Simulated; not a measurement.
# Nudged elastic band run: HfW8C8

input.yaml

```yaml
crystal:
  lattice:
    - [5.8078, 0.0, 0.0]
    - [0.0, 5.6586, 0.0]
    - [0.0, 0.0, 16.191419]
  atoms:
    - { symbol: W, position: [0.0, 0.0, 0.0617611] }
    - { symbol: C, position: [1.596e-05, 0.24827834, 0.16049834] }
    - { symbol: W, position: [0.25902382, 4.185e-05, 0.21302911] }
    - { symbol: C, position: [0.37137915, 0.26531327, 0.30583883] }
    - { symbol: W, position: [0.0, 0.5, 0.0617611] }
    - { symbol: C, position: [-0.00011182, 0.75171076, 0.16050624] }
    - { symbol: W, position: [0.2594462, 0.50000624, 0.21302214] }
    - { symbol: C, position: [0.37062419, 0.73482178, 0.30591761] }
    - { symbol: W, position: [0.5, 0.0, 0.0617611] }
    - { symbol: C, position: [0.49994749, 0.24861768, 0.15561452] }
    - { symbol: W, position: [0.7409356, -3.772e-05, 0.21301049] }
    - { symbol: C, position: [0.62927913, 0.26525727, 0.30589029] }
    - { symbol: W, position: [0.5, 0.5, 0.0617611] }
    - { symbol: C, position: [0.49987304, 0.75136843, 0.15560769] }
    - { symbol: W, position: [0.74048692, 0.49997088, 0.21298282] }
    - { symbol: C, position: [0.62847314, 0.73478951, 0.30576238] }
    - { symbol: Hf, position: [0.50006475, 2.761e-05, 0.38169621] }
basis:
  ecutwfc: 420.0
kpoints:
  mp_grid: { grid: [4, 4, 1] }
hamiltonian:
  xc: pbesol
  pseudopotentials: { kind: paw, paw: { folder: soft_1 } }
scf:
  occupations: { method: gaussian, width: 0.05 }
  lower_state_search: "off"
neb:
  images: 3
  f_tol: 0.05
  initial_path: idpp
  max_iterations: 57
  constraints: [{ sites: [0, 4, 8, 12] }]
  final_atoms:
    - { symbol: W, position: [0.0, 0.0, 0.0617611] }
    - { symbol: C, position: [-5.251e-05, 0.24861768, 0.15561452] }
    - { symbol: W, position: [0.2409356, -3.772e-05, 0.21301049] }
    - { symbol: C, position: [0.12927913, 0.26525727, 0.30589029] }
    - { symbol: W, position: [0.0, 0.5, 0.0617611] }
    - { symbol: C, position: [-0.00012696, 0.75136843, 0.15560769] }
    - { symbol: W, position: [0.24048692, 0.49997088, 0.21298282] }
    - { symbol: C, position: [0.12847314, 0.73478951, 0.30576238] }
    - { symbol: W, position: [0.5, 0.0, 0.0617611] }
    - { symbol: C, position: [0.50001596, 0.24827834, 0.16049834] }
    - { symbol: W, position: [0.75902382, 4.185e-05, 0.21302911] }
    - { symbol: C, position: [0.87137915, 0.26531327, 0.30583883] }
    - { symbol: W, position: [0.5, 0.5, 0.0617611] }
    - { symbol: C, position: [0.49988818, 0.75171076, 0.16050624] }
    - { symbol: W, position: [0.7594462, 0.50000624, 0.21302214] }
    - { symbol: C, position: [0.87062419, 0.73482178, 0.30591761] }
    - { symbol: Hf, position: [1.00006475, 2.761e-05, 0.38169621] }
  order_check: true
```

Run as:

```bash
$ dft run input.yaml --threads 4 --pin off --max-ram 10240MiB --backend cpu --events-out ev --progress --plain --runs-dir out
```

Output, in part (warnings, iteration lines):

```
NEB end point (image 0): max|allowed force component| = 8.676e-3 eV/Å (the criterion of neb.relax_end_points is 1.000e-2)
NEB end point (image 4): max|allowed force component| = 8.677e-3 eV/Å (the criterion of neb.relax_end_points is 1.000e-2)
NEB iter   1: max|band force component| = 4.376e0 eV/Å  barrier→ = 7.4316 eV  barrier← = 7.4316 eV  Δτ_max = 0.2000 Å  (75 SCF iters)
NEB iter   2: max|band force component| = 1.708e0 eV/Å  barrier→ = 6.2122 eV  barrier← = 6.2122 eV  Δτ_max = 0.2000 Å  (33 SCF iters)
NEB iter   3: max|band force component| = 1.631e0 eV/Å  barrier→ = 5.9513 eV  barrier← = 5.9513 eV  Δτ_max = 0.0683 Å  (33 SCF iters)
NEB iter   4: max|band force component| = 5.600e-1 eV/Å  barrier→ = 5.8101 eV  barrier← = 5.8101 eV  Δτ_max = 0.0846 Å  (28 SCF iters)
NEB iter   5: max|band force component| = 5.531e-1 eV/Å  barrier→ = 5.7891 eV  barrier← = 5.7891 eV  Δτ_max = 0.0340 Å  (27 SCF iters)
NEB iter   6: max|band force component| = 1.806e-1 eV/Å  barrier→ = 5.7831 eV  barrier← = 5.7831 eV  CI = image 2  Δτ_max = 0.0907 Å  (24 SCF iters)
NEB iter   7: max|band force component| = 4.187e-1 eV/Å  barrier→ = 5.7489 eV  barrier← = 5.7489 eV  CI = image 2  Δτ_max = 0.0455 Å  (24 SCF iters)
NEB iter   8: max|band force component| = 5.817e-1 eV/Å  barrier→ = 5.7157 eV  barrier← = 5.7157 eV  CI = image 2  Δτ_max = 0.0910 Å  (25 SCF iters)
[... lines left out ...]
NEB iter  53: max|band force component| = 2.464e0 eV/Å  barrier→ = 1.0147 eV  barrier← = 1.0147 eV  CI = image 2  Δτ_max = 0.2000 Å  (30 SCF iters)
NEB iter  54: max|band force component| = 1.438e0 eV/Å  barrier→ = 0.9964 eV  barrier← = 0.9964 eV  CI = image 2  Δτ_max = 0.1057 Å  (26 SCF iters)
```

The calculation hadn't finished when its time ran out. The band force fell under the threshold earlier too, but the program's further tests of the path sent the band on. The band didn't meet its force threshold, so its energies are provisional: the largest band force was still 1.44 eV/Å, and over the last iterations the top moved between 1.00 and 1.22 eV. Neighbouring images lie up to 3.2 Å apart, so the band is torn or far too coarse. Inner images lie below an end point, which means an intermediate or an end that isn't the lowest structure nearby. Limits of this set-up: coarse k mesh, thin slab, slab without dipole correction, PAW files made for another functional.

Final band:

```json
{"image": "0", "path coordinate (Å)": "0.00", "energy (eV)": "0.00"}
{"image": "1", "path coordinate (Å)": "3.21", "energy (eV)": "-1.55"}
{"image": "2", "path coordinate (Å)": "6.42", "energy (eV)": "1.00"}
{"image": "3", "path coordinate (Å)": "8.89", "energy (eV)": "-0.61"}
{"image": "4", "path coordinate (Å)": "11.47", "energy (eV)": "0.00"}
```

Run time: 58 min on 4 threads of Arm Neoverse V2, with other jobs on the host, peak memory 3.1 GiB.
